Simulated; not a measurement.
# Hf2N2O: a strain scan

Aim: for Hf2N2O, see how energy and stress answer to the strain pattern (1, 1, 0, 0, 0, 0).

Method: DFT r2SCAN, scalar-relativistic, plane waves, PAW.

1 further run of the same task is left out (set aside as unsound or not needed). Runs told in other sessions of the task aren't counted.

### 1 The structure to begin with

The structure is monoclinic, space group Cc (No. 9). Conventional cell: a = 9.349 Å, b = 5.507 Å, c = 5.834 Å, α = 90.00°, β = 123.27°, γ = 90.00°. Hf (site symmetry 1) has 4 N at 2.02 to 2.21 Å and 1 O at 2.16 Å in its first shell of neighbours. Around Hf (site symmetry 1) lie 2 O at 2.06 to 2.25 Å and 4 N at 2.08 to 2.36 Å. Around N (site symmetry 1) lie 4 Hf at 2.02 to 2.36 Å. N (site symmetry 1) has 4 Hf at 2.08 to 2.21 Å in its first shell of neighbours. O (site symmetry 1) has 3 Hf at 2.06 to 2.25 Å in its first shell of neighbours.

Coordinates:

```
Hf N O
1.0
     4.67432   -2.75344    0.00479
     4.67432    2.75344    0.00479
    -3.20542    0.00000    4.87421
Hf N O
4 4 2
Direct
  0.67093 0.13389 0.42761
  0.84931 0.37126 0.07069
  0.13389 0.67093 0.92761
  0.37126 0.84931 0.57069
  0.04185 0.94768 0.73559
  0.94768 0.04185 0.23559
  0.54598 0.74584 0.25275
  0.74584 0.54598 0.75275
  0.25140 0.44187 0.26337
  0.44187 0.25140 0.76337
```

It goes back to an entry of the Materials Project, which need not be the stable form.

This cell was relaxed beforehand with the same method: volume 12.56 Å³/atom, gap on the mesh 2.85 eV.

### 2 The undisturbed cell

File input.yaml:

```yaml
crystal:
  lattice:
    - [4.6743249883, -2.7534442112, 0.0047870894]
    - [4.6743249883, 2.7534442112, 0.0047870894]
    - [-3.2054173682, 0.0, 4.8742091766]
  atoms:
    - { symbol: Hf, position: [0.670925521, 0.1338916519, 0.4276062996] }
    - { symbol: Hf, position: [0.8493141677, 0.3712571292, 0.0706850539] }
    - { symbol: Hf, position: [0.1338916519, 0.670925521, 0.9276062996] }
    - { symbol: Hf, position: [0.3712571292, 0.8493141677, 0.5706850539] }
    - { symbol: "N", position: [0.0418469419, 0.94767676, 0.7355854171] }
    - { symbol: "N", position: [0.94767676, 0.0418469419, 0.2355854171] }
    - { symbol: "N", position: [0.545976385, 0.7458395029, 0.2527505521] }
    - { symbol: "N", position: [0.7458395029, 0.545976385, 0.7527505521] }
    - { symbol: O, position: [0.2513998533, 0.4418700871, 0.2633716773] }
    - { symbol: O, position: [0.4418700871, 0.2513998533, 0.7633716773] }
basis:
  ecutwfc: 500
kpoints:
  mp_grid: { grid: [6, 6, 6] }
hamiltonian:
  xc: r2scan
scf:
  occupations: { method: gaussian, width: 0.05 }
output:
  forces: true
  stress: true
  eigenvalues: true
  write_density: true
  write_potential: true
  elf: true
  volumetric_format: npy
```

On the command line:

```sh
$ dft run input.yaml --threads 2 --pin off --max-ram 5120MiB --backend cpu --events-out ev --progress --plain --runs-dir out
```

Log:

```text
Warning: RAYON_NUM_THREADS=2 ignored (pool sized by the plan → 2); use --threads N
Engine: dft, x86_64-unknown-linux-gnu
Pseudopotentials: kind: paw
Pseudopotential: Hf, paw, valence charge 26, recommended cutoff 500 eV (meta_gga), Hf.paw
Pseudopotential: N, paw, valence charge 5, recommended cutoff 500 eV (meta_gga), N.paw
Pseudopotential: O, paw, valence charge 6, recommended cutoff 500 eV (meta_gga), O.paw
Functional definition: r2SCAN
  parameter k0 = 0.174
  parameter k1 = 0.065
  parameter a1 = 4.9479
  exchange = r2scan_x(k0 = k0, k1 = k1, a1 = a1)
  correlation = r2scan_c
Crystal: 10 atoms, lattice volume = 125.551 Å³
Basis set: ecut = 500 eV, 3195 PW (Γ), exchange–correlation on 160×160×180 points (64 copies of the dense FFT grid, shifted against one another)
Bands: 82, of which v1, the nominal top of the filled ones, is band 68 counted from 1 (67 counted from 0)
Symmetry: 2 space group operations
Space group: Cc (ITA 9), of the structure as read, at distance tolerance 5.0e-5 Å
k-points: 68 of 216 (time reversal used)
Non-local potential: Hf, projectors of the file, l = 0: 3, l = 1: 2, l = 2: 2, l = 3: 3
Non-local potential: N, projectors of the file, l = 0: 2, l = 1: 2, l = 2: 1
Non-local potential: O, projectors of the file, l = 0: 2, l = 1: 2, l = 2: 1
PAW form: soft (Blöchl's): semilocal exchange-correlation on the pseudo side does not see the compensation charge
PAW frozen core: Hf, regenerated for the run's functional (the file was generated under x = pbe(κ = 0.804, μ = 0.2195149727645171), c = pbe(β = 0.06672455060314922))
PAW frozen core: N, regenerated for the run's functional (the file was generated under x = pbe(κ = 0.804, μ = 0.2195149727645171), c = pbe(β = 0.06672455060314922))
PAW frozen core: O, regenerated for the run's functional (the file was generated under x = pbe(κ = 0.804, μ = 0.2195149727645171), c = pbe(β = 0.06672455060314922))
PAW one-centre angular grid: Hf, 974 points (default); XC on 160 Gauss nodes
PAW one-centre angular grid: N, 302 points (default); XC on 160 Gauss nodes
PAW one-centre angular grid: O, 302 points (default); XC on 160 Gauss nodes
Initial density: superposition of atomic densities (neutral atoms: chi_scale 0, normalization atom), corrected by the library's trained network
Initial wavefunctions: pseudopotential atomic-orbital guess
Functional: x = r2scan, c = r2scan; τ floored in thin density (d = 2e-4 eV/Å³)
SCF iter   1: F=—  HF=-65627.321542 eV  |F-HF|=—  |Δ(HF+E_count)|=         —  Δρ=1.20e-2  dr2=1.71e-1  dr2_τ=7.86e-1  ethr=1.77e-3  ⟨swp⟩=5.3  Hψ=17398  notcnv=0  defer=75
preconditioner: auto → Resta (q_TF=auto, 2.765 Å⁻¹)  ε∞=5.1  [insulator: Δε(μ)=2.959 eV  Ē_g=18.495 eV  σ=0.050 eV  W_gap=1.00  n_scr=52 (ndim 8)  ℏωp=37.5 eV  f_vac=0.033  D(μ)=0.00/eV (n_scr^D=0)  ε∞_Penn≈5.1]
SCF iter   2: F=—  HF=-65627.436093 eV  |F-HF|=—  |Δ(HF+E_count)|=   1.15e-1  Δρ=6.16e-3  dr2=3.92e-2  dr2_τ=5.18e-3  ethr=1.26e-4  ⟨swp⟩=2.0  Hψ=11443  notcnv=0  defer=593
SCF iter   3: F=—  HF=-65627.433640 eV  |F-HF|=—  |Δ(HF+E_count)|=   2.45e-3  Δρ=3.84e-3  dr2=9.23e-3  dr2_τ=1.48e-3  ethr=2.88e-5  ⟨swp⟩=2.0  Hψ=8111  notcnv=0  defer=593
SCF iter   4: F=—  HF=-65627.434005 eV  |F-HF|=—  |Δ(HF+E_count)|=   3.65e-4  Δρ=1.10e-3  dr2=1.18e-3  dr2_τ=2.20e-4  ethr=6.78e-6  ⟨swp⟩=2.0  Hψ=6887  notcnv=0  defer=593
SCF iter   5: F=—  HF=-65627.434101 eV  |F-HF|=—  |Δ(HF+E_count)|=   9.59e-5  Δρ=2.21e-4  dr2=3.33e-5  dr2_τ=4.21e-6  ethr=8.68e-7  ⟨swp⟩=2.0  Hψ=8519  notcnv=0  defer=593
SCF iter   6: F=—  HF=-65627.434295 eV  |F-HF|=—  |Δ(HF+E_count)|=   1.95e-4  Δρ=5.13e-5  dr2=2.93e-6  dr2_τ=5.08e-7  ethr=2.44e-8  ⟨swp⟩=2.0  Hψ=9471  notcnv=0  defer=593
SCF iter   7: F=—  HF=-65627.434295 eV  |F-HF|=—  |Δ(HF+E_count)|=   6.72e-7  Δρ=2.21e-5  dr2=5.15e-7  dr2_τ=8.70e-8  ethr=2.16e-9  ⟨swp⟩=2.0  Hψ=9614  notcnv=0  defer=593
SCF iter   8: F=—  HF=-65627.434294 eV  |F-HF|=—  |Δ(HF+E_count)|=   1.76e-7  Δρ=9.26e-6  dr2=1.13e-7  dr2_τ=9.88e-9  ethr=7.35e-11  ⟨swp⟩=14.9  Hψ=48225  notcnv=0
SCF iter   9: F=-65627.434295 eV  HF=-65627.434295 eV  |F-HF|=4.85e-9  |Δ(HF+E_count)|=   2.72e-8  Δρ=3.83e-6  dr2=2.04e-8  dr2_τ=2.44e-9  ethr=7.35e-11  ⟨swp⟩=8.0  Hψ=34141  notcnv=0
SCF 1 converged in 9 iterations: F = -65627.434295 eV  dr2 = 2.04e-8
SCF converged after 9 iterations
Free energy (F): -65627.434295 eV
Harris-Foulkes:  -65627.434295 eV  (|F-HF|=4.85e-9)
Internal energy: -65627.434295 eV  (E = F + TS)
E sigma→0 (E₀):  -65627.434295 eV
Fermi energy:    16.985524 eV
--- Per-component energies (eV) ---
  E_band       = -5.420637
  E_kinetic    = 2568.820146
  E_local      = -23117.839936  (includes V_loc(G=0)·N_el)
  E_nonlocal   = -4713.896797
  E_hartree    = 10680.230624
  E_xc         = -1522.765733
  E_vxc        = -1726.928938  (∫ρ·V_xc dr)
  E_paw        = -28644.151612  (= ΣΔE_a)
  E_vpaw       = 5533.728355  (= ΣTr[D̂ρ^β])
  E_aug_tail   = 0.002131  (compensation charges beyond the density's cutoff)
  E_vtau       = 90.227605  (kinetic-family band-sum trace: ∫τ·v_τ [+ j·A + Jᵃ·Aᵃ] dr)
  E_ewald      = -20878.937065
  E_core_change = 1.103947  (= ΣΔE_core)
  E_smearing   = -0.000000  (= −TS)
  E_closure    = 0.000000  (closes the sum)
  Σ components = -65627.434295   (vs F -65627.434295, Δ=0.00e0)
--- Forces (eV/Å), atoms counted from 1 ---
  atom   1  Hf    -0.00027670    -0.00002607     0.00026048
  atom   2  Hf     0.00020665     0.00032475    -0.00014293
  atom   3  Hf    -0.00027670     0.00002607     0.00026048
  atom   4  Hf     0.00020665    -0.00032475    -0.00014293
  atom   5  N     -0.00016585    -0.00018431    -0.00054416
  atom   6  N     -0.00016585     0.00018431    -0.00054416
  atom   7  N      0.00021986    -0.00001966     0.00044188
  atom   8  N      0.00021986     0.00001966     0.00044188
  atom   9  O      0.00001276    -0.00001447    -0.00002158
  atom  10  O      0.00001276     0.00001447    -0.00002158
  max |Σ_I F_I| component: 1.26e-5 eV/Å
--- Stress (GPa, compression-positive) ---
        0.001446       0.000000       0.000065
        0.000000       0.000975       0.000000
        0.000058       0.000000       0.000441
  P = ⅓ Tr σ = 0.0010 GPa (0.010 kbar)
--- Band table (eV; the first three rows and the last of 68) ---
  k-point 0: bands = ["-47.0146", "-47.0080", "-46.8240", "-46.8234", "-15.3853", "-15.2381", "-15.2353", "-15.2060", "-15.1433", "-15.1200", "-14.9548", "-14.9101", "-14.8294", "-14.8265", "-14.7770", "-14.7733", "-3.6643", "-2.8080", "1.2117", "2.3295", "2.7520", "2.8366", "4.5821", "4.6028", "4.6053", "4.6179", "4.6208", "4.6241", "4.6277", "4.6355", "4.6379", "4.6487", "4.6603", "4.6618", "4.7246", "4.7257", "4.7891", "4.7901", "4.8017", "4.8050", "4.8062", "4.8138", "4.8144", "4.8163", "4.8219", "4.8224", "4.8482", "4.8955", "4.9076", "4.9613", "9.9766", "10.5830", "10.7440", "11.2966", "11.4673", "11.9592", "12.3477", "12.4658", "12.9476", "12.9723", "13.0916", "13.3623", "13.5232", "14.3973", "14.4617", "14.8502", "14.9733", "15.2007", "18.9222", "19.5996", "19.6138", "20.4815", "20.5705", "20.9111", "21.1383", "21.2647", "21.3499", "21.4395", "21.9565", "21.9872", "22.5157", "23.7884"]
  k-point 1: bands = ["-47.0140", "-47.0084", "-46.8241", "-46.8236", "-15.3735", "-15.2397", "-15.2300", "-15.2126", "-15.1534", "-15.1154", "-14.9447", "-14.8978", "-14.8491", "-14.8280", "-14.7790", "-14.7788", "-3.6024", "-2.8611", "1.3064", "2.3409", "2.7246", "2.7303", "4.5843", "4.6034", "4.6063", "4.6168", "4.6212", "4.6231", "4.6261", "4.6359", "4.6370", "4.6451", "4.6621", "4.6654", "4.7186", "4.7211", "4.7899", "4.7912", "4.8020", "4.8045", "4.8046", "4.8119", "4.8147", "4.8165", "4.8230", "4.8231", "4.8522", "4.8924", "4.9053", "4.9424", "10.1412", "10.6089", "10.8002", "11.3360", "11.4560", "11.9061", "12.1648", "12.4315", "12.7092", "13.0143", "13.0737", "13.5289", "13.6026", "14.2697", "14.3641", "14.5208", "15.0661", "15.3943", "19.1613", "19.6747", "19.7338", "20.5037", "20.5688", "20.7448", "21.0156", "21.1778", "21.6125", "21.7655", "21.9372", "21.9795", "22.3453", "23.7817"]
  k-point 2: bands = ["-47.0126", "-47.0093", "-46.8242", "-46.8239", "-15.3414", "-15.2603", "-15.2204", "-15.2114", "-15.1660", "-15.1128", "-14.9275", "-14.8945", "-14.8678", "-14.8263", "-14.7930", "-14.7865", "-3.4369", "-3.0092", "1.5707", "2.2853", "2.5369", "2.6525", "4.5909", "4.6045", "4.6088", "4.6139", "4.6192", "4.6211", "4.6254", "4.6279", "4.6389", "4.6420", "4.6680", "4.6730", "4.7046", "4.7095", "4.7922", "4.7932", "4.8013", "4.8013", "4.8049", "4.8093", "4.8162", "4.8177", "4.8230", "4.8231", "4.8621", "4.8823", "4.9008", "4.9143", "10.4878", "10.7949", "10.9165", "11.3492", "11.4744", "11.8166", "11.8203", "12.2504", "12.5029", "12.8948", "12.9763", "13.4555", "13.7180", "14.0007", "14.4004", "14.5373", "15.1111", "15.4703", "19.7117", "19.8168", "20.2130", "20.4905", "20.5480", "20.6907", "20.7074", "21.0304", "21.5141", "21.5999", "21.9972", "22.1042", "22.6726", "23.7574"]
  k-point 67: bands = ["-47.0102", "-47.0102", "-46.8248", "-46.8248", "-15.3109", "-15.3109", "-15.2228", "-15.2228", "-15.1407", "-15.1407", "-14.9119", "-14.9119", "-14.8325", "-14.8325", "-14.7879", "-14.7879", "-3.2052", "-3.2052", "2.0560", "2.0560", "2.4607", "2.4607", "4.5917", "4.5917", "4.6076", "4.6076", "4.6231", "4.6231", "4.6329", "4.6329", "4.6421", "4.6421", "4.6775", "4.6775", "4.7048", "4.7048", "4.7931", "4.7931", "4.7980", "4.7980", "4.8050", "4.8050", "4.8158", "4.8158", "4.8206", "4.8206", "4.8576", "4.8576", "4.9216", "4.9216", "10.4554", "10.4554", "11.1359", "11.1359", "11.4892", "11.4892", "12.3005", "12.3005", "12.7335", "12.7335", "13.4078", "13.4078", "13.8168", "13.8168", "14.3466", "14.3466", "15.3540", "15.3540", "18.7749", "18.7749", "20.1219", "20.1219", "20.8257", "20.8257", "21.3923", "21.3923", "21.7018", "21.7018", "22.2771", "22.2771", "23.1840", "23.1840"]
```

It took 89 s on 2 threads of Intel Xeon at 2.70GHz, shared host; peak memory 1.1 GiB.

Axes a, b and c in the maps are those of this run's conventional cell (a, b, c = 9.349, 5.507, 5.834 Å).

Density in a lattice plane of the grid's cell (edges 9.35 and 5.51 Å, at 0.253 of the third edge), which holds N and O.

Values in e/Å³, 8 rows by 12 columns:
```
0.54 0.21 0.09 0.11 0.38 0.15 0.07 0.19 0.55 0.15 0.08 0.20
0.16 0.41 0.64 0.29 1.70 0.45 0.29 0.28 1.43 0.35 0.59 0.26
0.18 1.60 3.44 0.51 0.55 0.78 2.64 0.65 0.27 0.64 6.52 1.18
0.11 0.77 1.81 0.30 0.10 0.72 3.36 0.71 0.08 0.31 2.61 0.57
0.07 0.19 0.55 0.15 0.08 0.20 0.54 0.21 0.09 0.11 0.38 0.15
0.29 0.28 1.43 0.35 0.59 0.26 0.16 0.41 0.64 0.29 1.70 0.45
2.64 0.65 0.27 0.64 6.52 1.18 0.18 1.60 3.44 0.51 0.55 0.78
3.36 0.71 0.08 0.31 2.61 0.57 0.11 0.77 1.81 0.30 0.10 0.72
```
Columns run along the first of these edges and rows up along the second, over one cell in 12 and 8 even steps from the bottom left corner. Atoms in the plane (fractional): N at (0.49, 0.55), N at (0.99, 0.05), N at (0.15, 0.60), N at (0.65, 0.10), O at (0.35, 0.10), O at (0.85, 0.60).

ELF in the same plane.

Values, 8 rows by 12 columns:
```
0.67 0.25 0.10 0.05 0.14 0.07 0.06 0.17 0.20 0.06 0.06 0.32
0.09 0.58 0.78 0.14 0.53 0.16 0.63 0.11 0.47 0.10 0.72 0.32
0.14 0.80 0.35 0.51 0.20 0.56 0.67 0.67 0.09 0.59 0.48 0.80
0.09 0.80 0.82 0.64 0.08 0.78 0.38 0.80 0.08 0.59 0.82 0.72
0.06 0.17 0.20 0.06 0.06 0.32 0.67 0.25 0.10 0.05 0.14 0.07
0.63 0.11 0.47 0.10 0.72 0.32 0.09 0.58 0.78 0.14 0.53 0.16
0.67 0.67 0.09 0.59 0.48 0.80 0.14 0.80 0.35 0.51 0.20 0.56
0.38 0.80 0.08 0.59 0.82 0.72 0.09 0.80 0.82 0.64 0.08 0.78
```
Columns run along the first of these edges and rows up along the second, over one cell in 12 and 8 even steps from the bottom left corner. Atoms in the plane (fractional): N at (0.49, 0.55), N at (0.99, 0.05), N at (0.15, 0.60), N at (0.65, 0.10), O at (0.35, 0.10), O at (0.85, 0.60).

Both are smooth fields of the valence electrons: close to the nuclei they are not physical.

Outside the cores ELF peaks at 0.84 in the shell around N, 0.7 Å from N; 0.84 in the shell around O, 0.6 Å from O; 0.83 beside N, off the lines to its neighbours, 0.7 Å from N.

The reference gives a free energy of -65627.4343 eV, pressure 0.00 GPa, largest force 0.001 eV/Å and gap on the mesh 2.85 eV.

### 3 The scan: a strain scan

The cell is strained by ε times the Voigt pattern (1, 1, 0, 0, 0, 0) (xx, yy, zz, yz, xz, xy; engineering shear), with fractional coordinates fixed (clamped ions). The stress on the pattern is the sum of the stress components weighted by it, tension positive.

### 4 Point ε = -0.1500

input.yaml: that of step 2 with these lines changed.

```diff
@@ -2,5 +2,5 @@
   lattice:
-    - [4.6743249883, -2.7534442112, 0.0047870894]
-    - [4.6743249883, 2.7534442112, 0.0047870894]
-    - [-3.2054173682, 0.0, 4.8742091766]
+    - [3.9731762401, -2.3404275795, 0.0047870894]
+    - [3.9731762401, 2.3404275795, 0.0047870894]
+    - [-2.724604763, 0.0, 4.8742091766]
   atoms:
@@ -28,5 +28 @@
   eigenvalues: true
-  write_density: true
-  write_potential: true
-  elf: true
-  volumetric_format: npy
```

On the command line:

```sh
$ dft run input.yaml --threads 2 --pin off --max-ram 5120MiB --backend cpu --events-out ev --progress --plain --runs-dir out
```

Log, shortened:

```text
Warning: RAYON_NUM_THREADS=2 ignored (pool sized by the plan → 2); use --threads N
[...]
Pseudopotentials: kind: paw
Pseudopotential: Hf, paw, valence charge 26, recommended cutoff 500 eV (meta_gga), Hf.paw
Pseudopotential: N, paw, valence charge 5, recommended cutoff 500 eV (meta_gga), N.paw
Pseudopotential: O, paw, valence charge 6, recommended cutoff 500 eV (meta_gga), O.paw
Functional definition: r2SCAN
[...]
Crystal: 10 atoms, lattice volume = 90.711 Å³
Basis set: ecut = 500 eV, 2311 PW (Γ), exchange–correlation on 144×144×180 points (64 copies of the dense FFT grid, shifted against one another)
Bands: 82, of which v1, the nominal top of the filled ones, is band 68 counted from 1 (67 counted from 0)
Symmetry: 2 space group operations
Space group: Cc (ITA 9), of the structure as read, at distance tolerance 4.5e-5 Å
k-points: 68 of 216 (time reversal used)
[...]
SCF converged after 9 iterations
Free energy (F): -65612.297699 eV
[...]
E sigma→0 (E₀):  -65612.297699 eV
Fermi energy:    24.431341 eV
[...]
--- Forces (eV/Å), atoms counted from 1 ---
  atom   1  Hf    -1.27426313     1.39143230     1.83961469
  atom   2  Hf     0.64681572     0.26044205    -2.20132082
  atom   3  Hf    -1.27426313    -1.39143230     1.83961469
  atom   4  Hf     0.64681572    -0.26044205    -2.20132082
  atom   5  N      0.44413215     1.45265258    -0.65950252
  atom   6  N      0.44413215    -1.45265258    -0.65950252
  atom   7  N     -0.98545475     0.85937085     0.58165458
  atom   8  N     -0.98545475    -0.85937085     0.58165458
[...]
--- Stress (GPa, compression-positive) ---
      171.695914       0.000000       1.354549
        0.000000     184.114140       0.000000
        1.354558       0.000000     110.918860
  P = ⅓ Tr σ = 155.5763 GPa (1555.763 kbar)
--- Band table (eV; the first three rows and the last of 68) ---
[...]
```

Run time: 49 s. Hardware: 2 threads of Intel Xeon at 2.70GHz, shared host; peak memory 0.9 GiB.

### 5 ε = 0.1125

input.yaml: that of step 4 with these lines changed.

```diff
@@ -2,5 +2,5 @@
   lattice:
-    - [3.9731762401, -2.3404275795, 0.0047870894]
-    - [3.9731762401, 2.3404275795, 0.0047870894]
-    - [-2.724604763, 0.0, 4.8742091766]
+    - [5.2001865495, -3.063206685, 0.0047870894]
+    - [5.2001865495, 3.063206685, 0.0047870894]
+    - [-3.5660268221, 0.0, 4.8742091766]
   atoms:
```

On the command line:

```sh
$ dft run input.yaml --threads 2 --pin off --max-ram 5120MiB --backend cpu --events-out ev --progress --plain --runs-dir out
```

Log, shortened:

```text
[...]
SCF converged after 9 iterations
Free energy (F): -65622.712466 eV
[...]
E sigma→0 (E₀):  -65622.712466 eV
Fermi energy:    13.066190 eV
[...]
--- Forces (eV/Å), atoms counted from 1 ---
  atom   1  Hf     0.83791671    -1.04020185     0.19801603
  atom   2  Hf     0.19496175     0.17965338    -0.03781936
  atom   3  Hf     0.83791671     1.04020185     0.19801603
  atom   4  Hf     0.19496175    -0.17965338    -0.03781936
  atom   5  N     -0.35867327     0.23104953    -0.01858588
  atom   6  N     -0.35867327    -0.23104953    -0.01858588
  atom   7  N     -0.56721198     0.21566289    -0.13899438
  atom   8  N     -0.56721198    -0.21566289    -0.13899438
[...]
--- Stress (GPa, compression-positive) ---
      -40.968593       0.000000      -0.394628
        0.000000     -43.672926       0.000000
       -0.394631       0.000000     -16.977286
  P = ⅓ Tr σ = -33.8729 GPa (-338.729 kbar)
--- Band table (eV; the first three rows and the last of 68) ---
[...]
```

Wall time 64 s (2 threads of Intel Xeon at 2.70GHz, shared host); peak memory 1.3 GiB.

### 6 ε = -0.0750

input.yaml: that of step 5 with these lines changed.

```diff
@@ -2,5 +2,5 @@
   lattice:
-    - [5.2001865495, -3.063206685, 0.0047870894]
-    - [5.2001865495, 3.063206685, 0.0047870894]
-    - [-3.5660268221, 0.0, 4.8742091766]
+    - [4.3237506142, -2.5469358954, 0.0047870894]
+    - [4.3237506142, 2.5469358954, 0.0047870894]
+    - [-2.9650110656, 0.0, 4.8742091766]
   atoms:
```

On the command line:

```sh
$ dft run input.yaml --threads 2 --pin off --max-ram 5120MiB --backend cpu --events-out ev --progress --plain --runs-dir out
```

Log, shortened:

```text
[...]
SCF converged after 9 iterations
Free energy (F): -65624.251335 eV
[...]
E sigma→0 (E₀):  -65624.251335 eV
Fermi energy:    20.211786 eV
[...]
--- Forces (eV/Å), atoms counted from 1 ---
  atom   1  Hf    -0.67093862     0.81285475     0.40426779
  atom   2  Hf     0.10983478     0.00658811    -0.56063268
  atom   3  Hf    -0.67093862    -0.81285475     0.40426779
  atom   4  Hf     0.10983478    -0.00658811    -0.56063268
  atom   5  N      0.27326623     0.35012247    -0.20353974
  atom   6  N      0.27326623    -0.35012247    -0.20353974
  atom   7  N     -0.09579162     0.18739368     0.22648123
  atom   8  N     -0.09579162    -0.18739368     0.22648123
[...]
--- Stress (GPa, compression-positive) ---
       61.408737      -0.000000       0.439582
       -0.000000      65.730946       0.000000
        0.439580       0.000000      34.166846
  P = ⅓ Tr σ = 53.7688 GPa (537.688 kbar)
--- Band table (eV; the first three rows and the last of 68) ---
[...]
```

It took 54 s on 2 threads of Intel Xeon at 2.70GHz, shared host; peak memory 1 GiB.

[end of part 1 of 2]
